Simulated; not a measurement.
# SeO+ (quartet): correlated methods under varied settings

Aim: run SeO+ (quartet) at one geometry under a spread of methods and options, and see what each costs and gives.

Method: the settings change from run to run; program: unnamed code, Gaussian basis.

19 further runs of the same task are left out: 7 that didn't finish, 12 set aside as unsound or not needed.

**1. The system**

The geometry is a PBE0/def2-TZVP stationary point (not a proven minimum) of the parent state, kept for this charge and spin. No spin-orbit coupling is included. The filled d shell of Se may be among the frozen orbitals whatever the setting's name suggests; the logs give the count.

2 atoms, charge 1, spin multiplicity 4.

Atoms are counted from 1 here; the program's logs count them from 0.

Bond lengths: O1–Se2 1.633 Å.

**2. CASCI(5,4)/cc-pVDZ**

Contents of in.yaml:

```yaml
crystal:
  periodic: [false, false, false]
  atoms:
    - {symbol: O, position_ang: [0.000000, 0.000000, 0.000000]}
    - {symbol: Se, position_ang: [0.000000, 0.000000, 1.632800]}
basis:
  gaussian: {orbitals: cc-pVDZ}
total_charge: 1
magnetization: {spin_polarized: false, initial_magnetization: 3}
correlation: {active_space: {window: {electrons: 5, orbitals: 4}, fixed_orbitals: true, states: [{multiplicity: 4, weights: [1, 1, 0.5, 0.5]}]}}
```

The run is started by

```sh
> dft run in.yaml --threads 1 --pin off --events-out ev --progress --plain --max-ram 2393MiB
```

The program printed:

```text
Functional definition: HF
  name "HF"
  cite "Fock, Z. Phys. 61, 126 (1930) doi:10.1007/BF01340294"
  parent pbe
  exchange = exact_x
  correlation = 0
747 factors; integrals over basis functions are off by at most 1.2e-7 eV
mean field evaluation 1: about -67316.8069 eV, gradient 5.0e1 eV
mean field evaluation 2: about -67316.8526 eV, gradient 5.0e1 eV
mean field evaluation 4: about -67324.1347 eV, gradient 1.5e1 eV
mean field evaluation 8: about -67325.1504 eV, gradient 1.3e0 eV
mean field evaluation 16: about -67325.1884 eV, gradient 1.5e-6 eV
mean field evaluation 32: about -67327.1033 eV, gradient 3.7e-4 eV
mean field evaluation 64: about -67321.7725 eV, gradient 5.0e-2 eV
mean field evaluation 96: about -67327.0958 eV, gradient 6.4e-1 eV
mean field evaluation 128: about -67324.1004 eV, gradient 1.5e1 eV
mean field -67327.10325235 eV, -2474.2254085743 hartree, gradient 3.6e-6 eV, S^2 3.750000; 10 other end points of the search recorded, 0 dependent functions left out
reference -67327.10325235 eV, -2474.2254085743 hartree; 22, 19 occupied and 19, 22 virtual orbitals, 747 factors
state -67327.10325235 eV, -2474.2254085743 hartree
state -67324.24982466 eV, -2474.1205470409 hartree
state -67320.70996514 eV, -2473.9904596028 hartree
state -67318.88828341 eV, -2473.9235140340 hartree
Total energy: -67323.71740043 eV, -2474.1009808112 hartree
```

Wall time 7 s (1 thread of AMD EPYC, shared host).


**3. MP2 on ROHF/6-31G**

Contents of in.yaml:

```yaml
crystal:
  periodic: [false, false, false]
  atoms:
    - {symbol: O, position_ang: [0.000000, 0.000000, 0.000000]}
    - {symbol: Se, position_ang: [0.000000, 0.000000, 1.632800]}
basis:
  gaussian: {orbitals: 6-31G}
total_charge: 1
magnetization: {spin_polarized: false, initial_magnetization: 3}
hamiltonian: {pseudopotentials: {relativity: none}}
correlation: {method: mp2, electrons: outside_noble_gas}
output: {forces: true}
```

The command is unchanged.

The program printed, cut to the lines that bear on the results:

```text
Functional definition: HF
  name "HF"
  cite "Fock, Z. Phys. 61, 126 (1930) doi:10.1007/BF01340294"
  parent pbe
[...]
330 factors; integrals over basis functions are off by at most 7.3e-4 eV
[...]
mean field -67317.04196121 eV, -2473.8556629447 hartree, gradient 1.9e-6 eV, S^2 3.750000; 10 other end points of the search recorded, 0 dependent functions left out
[...]
15 core orbitals not correlated: weight in the atoms' cores, before any rotation towards them, 0.998 or more for the frozen orbitals, at most 0.001 for the correlated occupied ones
reference -67317.04196121 eV, -2473.8556629447 hartree; 7, 4 occupied and 16, 19 virtual orbitals, 330 factors
second order -3.23233920 eV of doubles, -0.08328646 eV of singles
[...]
Total energy: -67320.35758688 eV, -2473.9775099404 hartree
Atom 0 at     0.000000     0.000000     0.000000 Å, force     0.000000    -0.000000   -10.766533 eV/Å
Atom 1 at     0.000000     0.000000     1.632800 Å, force    -0.000000     0.000000    10.766533 eV/Å
Dipole moment:     0.000000     0.000000     0.297873 e Å
```

It took 8 s on 1 thread of AMD EPYC, shared host.

**4. CCSD(T) on UHF/cc-pVDZ**

Contents of in.yaml:

```yaml
crystal:
  periodic: [false, false, false]
  atoms:
    - {symbol: O, position_ang: [0.000000, 0.000000, 0.000000]}
    - {symbol: Se, position_ang: [0.000000, 0.000000, 1.632800]}
basis:
  gaussian: {orbitals: cc-pVDZ, fitting: {mean_field: def2-universal-jkfit}}
total_charge: 1
magnetization: {spin_polarized: true, initial_magnetization: 3}
correlation: {method: ccsd_t, electrons: outside_noble_gas}
```

Same command.

The program printed, cut to the lines that bear on the results:

```text
Functional definition: HF
  name "HF"
  cite "Fock, Z. Phys. 61, 126 (1930) doi:10.1007/BF01340294"
  parent pbe
[...]
343 factors; integrals over basis functions are off by at most 9.0e-2 eV
[...]
mean field -67327.39840034 eV, -2474.2362550629 hartree, gradient 1.5e-6 eV, S^2 3.778820; 6 other end points of the search recorded, 0 dependent functions left out
determinant -67327.39840034 eV, -2474.2362550629 hartree, with singles and doubles -67333.80589243 eV, -2474.4717260538 hartree
determinant -67325.53344153 eV, -2474.1677190906 hartree, with singles and doubles -67332.55950686 eV, -2474.4259222290 hartree
15 core orbitals not correlated: weight in the atoms' cores, before any rotation towards them, 0.999 or more for the frozen orbitals, at most 0.000 for the correlated occupied ones
reference -67327.39840034 eV, -2474.2362550629 hartree; 7, 4 occupied and 19, 22 virtual orbitals, 343 factors
second order -5.71643001 eV of doubles, -0.00000000 eV of singles
cycle   1  -6.40746083 eV  change    3.1e-5 eV  update   9.3e-4
[...]
cycle   7  -6.40799093 eV  change    8.8e-6 eV  update   6.0e-6
perturbative correction -0.15127743 eV, -0.0055593431 hartree
Total energy: -67333.95766871 eV, -2474.4773037292 hartree
```

It took 13 s on 1 thread of AMD EPYC, shared host.

From the report: ⟨S²⟩ of the determinant 3.779 (pure quartet: 3.75); correlation -6.5593 eV; T1 0.022; largest double amplitude 0.06.

**5. FCI states/STO-3G**

Contents of in.yaml:

```yaml
crystal:
  periodic: [false, false, false]
  atoms:
    - {symbol: O, position_ang: [0.000000, 0.000000, 0.000000]}
    - {symbol: Se, position_ang: [0.000000, 0.000000, 1.632800]}
basis:
  gaussian: {orbitals: STO-3G}
total_charge: 1
magnetization: {spin_polarized: false, initial_magnetization: 3}
hamiltonian: {pseudopotentials: {relativity: none}}
correlation: {active_space: {window: {electrons: 11, orbitals: 8}, states: [{multiplicity: 4, weights: [1, 1]}], fixed_orbitals: true}}
scf: {lower_state_search: full}
```

The command is unchanged.

The program printed, cut to the lines that bear on the results:

```text
Functional definition: HF
  name "HF"
  cite "Fock, Z. Phys. 61, 126 (1930) doi:10.1007/BF01340294"
  parent pbe
[...]
288 factors; integrals over basis functions are off by at most 4.2e-8 eV
[...]
mean field -66587.38543815 eV, -2447.0412803011 hartree, gradient 1.2e-6 eV, S^2 3.750000; 13 other end points of the search recorded, 0 dependent functions left out
reference -66587.38543815 eV, -2447.0412803011 hartree; 22, 19 occupied and 1, 4 virtual orbitals, 288 factors
state -66588.86004811 eV, -2447.0954712174 hartree
state -66588.85914308 eV, -2447.0954379583 hartree
Total energy: -66588.85959559 eV, -2447.0954545879 hartree
```

It took 3.2 s on 1 thread of AMD EPYC, shared host.

**6. CCSDT(Q)/B on ROHF/STO-3G**

Contents of in.yaml:

```yaml
crystal:
  periodic: [false, false, false]
  atoms:
    - {symbol: O, position_ang: [0.000000, 0.000000, 0.000000]}
    - {symbol: Se, position_ang: [0.000000, 0.000000, 1.632800]}
basis:
  gaussian: {orbitals: STO-3G}
total_charge: 1
magnetization: {spin_polarized: false, initial_magnetization: 3}
correlation: {method: ccsdt_q_b, electrons: valence}
accuracy: high
output: {forces: true}
```

Same command.

The program printed, cut to the lines that bear on the results:

```text
Functional definition: HF
  name "HF"
  cite "Fock, Z. Phys. 61, 126 (1930) doi:10.1007/BF01340294"
  parent pbe
[...]
301 factors; integrals over basis functions are off by at most 6.8e-8 eV
[...]
mean field -66587.38543824 eV, -2447.0412803044 hartree, gradient 2.4e-8 eV, S^2 3.750000; 7 other end points of the search recorded, 0 dependent functions left out
[...]
determinant -66587.38543824 eV, -2447.0412803044 hartree, with singles and doubles -66588.81652293 eV, -2447.0938716969 hartree
determinant -66585.36051403 eV, -2446.9668657123 hartree, with singles and doubles -66587.51757357 eV, -2447.0461361882 hartree
determinant -66585.28746480 eV, -2446.9641812024 hartree, with singles and doubles -66587.48497586 eV, -2447.0449382446 hartree
10 core orbitals not correlated: weight in the atoms' cores, before any rotation towards them, 1.000 or more for the frozen orbitals, at most 0.000 for the correlated occupied ones
reference -66587.38543824 eV, -2447.0412803044 hartree; 12, 9 occupied and 1, 4 virtual orbitals, 301 factors
second order -1.00673046 eV of doubles, -0.03690853 eV of singles
cycle   1  -1.26817307 eV  change   -2.2e-1 eV  update   6.0e-2
[...]
cycle  29  -1.48384260 eV  change    1.8e-9 eV  update   1.4e-9
perturbative correction -0.00017545 eV, -0.0000064476 hartree
[...]
Total energy: -66588.86945628 eV, -2447.0958169616 hartree
Atom 0 at     0.000000     0.000000     0.000000 Å, force    -0.000000     0.000000   -11.822455 eV/Å
Atom 1 at     0.000000     0.000000     1.632800 Å, force     0.000000    -0.000000    11.822455 eV/Å
Dipole moment:     0.000000    -0.000000    -0.074982 e Å
```

Wall time 25 s (1 thread of AMD EPYC, shared host); peak memory 0.27 GiB.

From the report: correlation -1.4840 eV; T1 0.017; largest double amplitude 0.13.

**7. CASCI(3,6)/cc-pVDZ**

Contents of in.yaml:

```yaml
crystal:
  periodic: [false, false, false]
  atoms:
    - {symbol: O, position_ang: [0.000000, 0.000000, 0.000000]}
    - {symbol: Se, position_ang: [0.000000, 0.000000, 1.632800]}
basis:
  gaussian: {orbitals: cc-pVDZ}
total_charge: 1
magnetization: {spin_polarized: false, initial_magnetization: 3}
correlation: {active_space: {window: {electrons: 3, orbitals: 6}, fixed_orbitals: true}}
```

Same command.

The program printed, cut to the lines that bear on the results:

```text
Functional definition: HF
  name "HF"
  cite "Fock, Z. Phys. 61, 126 (1930) doi:10.1007/BF01340294"
  parent pbe
[...]
457 factors; integrals over basis functions are off by at most 6.8e-4 eV
[...]
mean field -67327.10306924 eV, -2474.2254018451 hartree, gradient 1.9e-6 eV, S^2 3.750000; 9 other end points of the search recorded, 0 dependent functions left out
reference -67327.10306924 eV, -2474.2254018451 hartree; 22, 19 occupied and 19, 22 virtual orbitals, 457 factors
state -67327.10315616 eV, -2474.2254050393 hartree
Total energy: -67327.10315616 eV, -2474.2254050393 hartree
```

Wall time 6.5 s (1 thread of AMD EPYC, shared host).

From the report: 4 determinants; active occupations 1.00, 1.00, 1.00, 0.00, 0.00, 0.00.

**8. CCSD(T) on UHF/6-31G***

Contents of in.yaml:

```yaml
crystal:
  periodic: [false, false, false]
  atoms:
    - {symbol: O, position_ang: [0.000000, 0.000000, 0.000000]}
    - {symbol: Se, position_ang: [0.000000, 0.000000, 1.632800]}
basis:
  gaussian: {orbitals: "6-31G*"}
total_charge: 1
magnetization: {spin_polarized: true, initial_magnetization: 3}
correlation: {method: ccsd_t, electrons: outside_noble_gas, diis_vectors: 2}
accuracy: high
scf: {omitted_lower_state_checks: [cluster_reference]}
output: {forces: true}
```

The command is unchanged.

The program printed, cut to the lines that bear on the results:

```text
Functional definition: HF
  name "HF"
  cite "Fock, Z. Phys. 61, 126 (1930) doi:10.1007/BF01340294"
  parent pbe
[...]
791 factors; integrals over basis functions are off by at most 4.3e-9 eV
[...]
mean field -67319.99061693 eV, -2473.9640240435 hartree, gradient 1.3e-8 eV, S^2 3.780118; 7 other end points of the search recorded, 0 dependent functions left out
15 core orbitals not correlated: weight in the atoms' cores, before any rotation towards them, 0.999 or more for the frozen orbitals, at most 0.000 for the correlated occupied ones
reference -67319.99061693 eV, -2473.9640240435 hartree; 7, 4 occupied and 28, 31 virtual orbitals, 791 factors
second order -5.58773719 eV of doubles, -0.00000000 eV of singles
cycle   1  -5.99625568 eV  change   -4.1e-1 eV  update   7.2e-2
[...]
cycle  27  -6.28183303 eV  change  -5.4e-10 eV  update   1.3e-9
perturbative correction -0.15050355 eV, -0.0055309035 hartree
[...]
Total energy: -67326.42295350 eV, -2474.2004080527 hartree
Atom 0 at     0.000000     0.000000     0.000000 Å, force     0.000000     0.000000    -7.937079 eV/Å
Atom 1 at     0.000000     0.000000     1.632800 Å, force    -0.000000    -0.000000     7.937079 eV/Å
Dipole moment:     0.000000    -0.000000     0.199932 e Å
Checks for a lower state left out: cluster_reference
```

It took 24 s on 1 thread of AMD EPYC, shared host.

From the report: ⟨S²⟩ of the determinant 3.780 (pure quartet: 3.75); correlation -6.4323 eV; T1 0.022; largest double amplitude 0.05.

**9. BCCD on UHF/cc-pVDZ**

Contents of in.yaml:

```yaml
crystal:
  periodic: [false, false, false]
  atoms:
    - {symbol: O, position_ang: [0.000000, 0.000000, 0.000000]}
    - {symbol: Se, position_ang: [0.000000, 0.000000, 1.632800]}
basis:
  gaussian: {orbitals: cc-pVDZ}
total_charge: 1
magnetization: {spin_polarized: true, initial_magnetization: 3}
correlation: {method: bccd, electrons: valence}
```

The command is unchanged.

The program printed, cut to the lines that bear on the results:

```text
Functional definition: HF
  name "HF"
  cite "Fock, Z. Phys. 61, 126 (1930) doi:10.1007/BF01340294"
  parent pbe
[...]
457 factors; integrals over basis functions are off by at most 6.8e-4 eV
[...]
mean field -67327.40049610 eV, -2474.2363320807 hartree, gradient 3.9e-6 eV, S^2 3.778823; 6 other end points of the search recorded, 0 dependent functions left out
determinant -67327.40049610 eV, -2474.2363320807 hartree, with singles and doubles -67334.17151134 eV, -2474.4851623009 hartree
determinant -67325.53540943 eV, -2474.1677914096 hartree, with singles and doubles -67332.91882596 eV, -2474.4391269624 hartree
10 core orbitals not correlated: weight in the atoms' cores, before any rotation towards them, 1.000 or more for the frozen orbitals, at most 0.000 for the correlated occupied ones
reference -67327.40049610 eV, -2474.2363320807 hartree; 12, 9 occupied and 19, 22 virtual orbitals, 457 factors
second order -6.09741253 eV of doubles, -0.00000000 eV of singles
cycle   1  -6.75192897 eV  change    1.9e-2 eV  update   1.1e-2
[...]
cycle   8  -6.75330858 eV  change    7.4e-7 eV  update   1.4e-5
Total energy: -67334.15380469 eV, -2474.4845115936 hartree
```

It took 17 s on 1 thread of AMD EPYC, shared host.

From the report: ⟨S²⟩ of the determinant 3.779 (pure quartet: 3.75); correlation -6.7533 eV; largest double amplitude 0.06.

**10. BCCD on UHF/6-31G***

Edit in.yaml of step 9 so:

```diff
@@ -6,3 +6,3 @@
 basis:
-  gaussian: {orbitals: cc-pVDZ}
+  gaussian: {orbitals: "6-31G*"}
 total_charge: 1
```

Same command.

The program printed, cut to the lines that bear on the results:

```text
Functional definition: HF
  name "HF"
  cite "Fock, Z. Phys. 61, 126 (1930) doi:10.1007/BF01340294"
  parent pbe
[...]
455 factors; integrals over basis functions are off by at most 8.1e-4 eV
[...]
mean field -67319.99046938 eV, -2473.9640186214 hartree, gradient 1.2e-6 eV, S^2 3.780118; 6 other end points of the search recorded, 0 dependent functions left out
determinant -67319.99046938 eV, -2473.9640186214 hartree, with singles and doubles -67330.09001911 eV, -2474.3351702280 hartree
determinant -67318.07324907 eV, -2473.8935620744 hartree, with singles and doubles -67328.78116097 eV, -2474.2870705787 hartree
10 core orbitals not correlated: weight in the atoms' cores, before any rotation towards them, 1.000 or more for the frozen orbitals, at most 0.000 for the correlated occupied ones
reference -67319.99046938 eV, -2473.9640186214 hartree; 12, 9 occupied and 28, 31 virtual orbitals, 455 factors
second order -9.72091991 eV of doubles, -0.00000000 eV of singles
cycle   1  -10.07519323 eV  change    2.4e-2 eV  update   1.2e-2
[...]
cycle   8  -10.07431451 eV  change   -4.3e-6 eV  update   1.5e-5
Total energy: -67330.06478389 eV, -2474.3342428509 hartree
```

Wall time 22 s (1 thread of AMD EPYC, shared host).

From the report: ⟨S²⟩ of the determinant 3.780 (pure quartet: 3.75); correlation -10.0743 eV; largest double amplitude 0.05.

**11. All runs side by side**

Where basis and cores are those of an earlier UCCSDT(Q)/cc-pVDZ run (-67333.9959 eV), and the state is the same kind, the miss against it is given.

| level | correlated | functions | energy (eV) | from UCCSDT(Q) (meV) | time |
| --- | --- | --- | --- | --- | --- |
| CASCI(5,4)/cc-pVDZ (mean of several states) |  | 41 | -67323.7174 |  | 7 s |
| MP2 on ROHF/6-31G | outside noble gas | 38 | -67320.3576 |  | 8 s |
| CCSD(T) on UHF/cc-pVDZ | outside noble gas | 41 | -67333.9577 | 38.2 | 13 s |
| FCI states/STO-3G (several states) | outside noble gas | 23 | -66588.8596 |  | 3.2 s |
| CCSDT(Q)/B on ROHF/STO-3G | valence | 23 | -66588.8695 |  | 25 s |
| CASCI(3,6)/cc-pVDZ |  | 41 | -67327.1032 | 6892.7 | 6.5 s |
| CCSD(T) on UHF/6-31G* | outside noble gas | 50 | -67326.4230 |  | 24 s |
| BCCD on UHF/cc-pVDZ | valence | 41 | -67334.1538 |  | 17 s |
| BCCD on UHF/6-31G* | valence | 50 | -67330.0648 |  | 22 s |

**12. Outcome**

```
quantity                                      value
    runs                                          9
quickest  FCI states/STO-3G (several states), 3.2 s
 slowest            CCSDT(Q)/B on ROHF/STO-3G, 25 s
```

What this shows: Total energies in different bases, with other cores or another treatment of relativity can't be set against each other. CCSDT(Q)/B on ROHF/STO-3G took 8 times as long as FCI states/STO-3G (several states); the jobs differ in more than the method. Hartree-Fock, CASSCF and CASCI lack dynamic correlation by design.
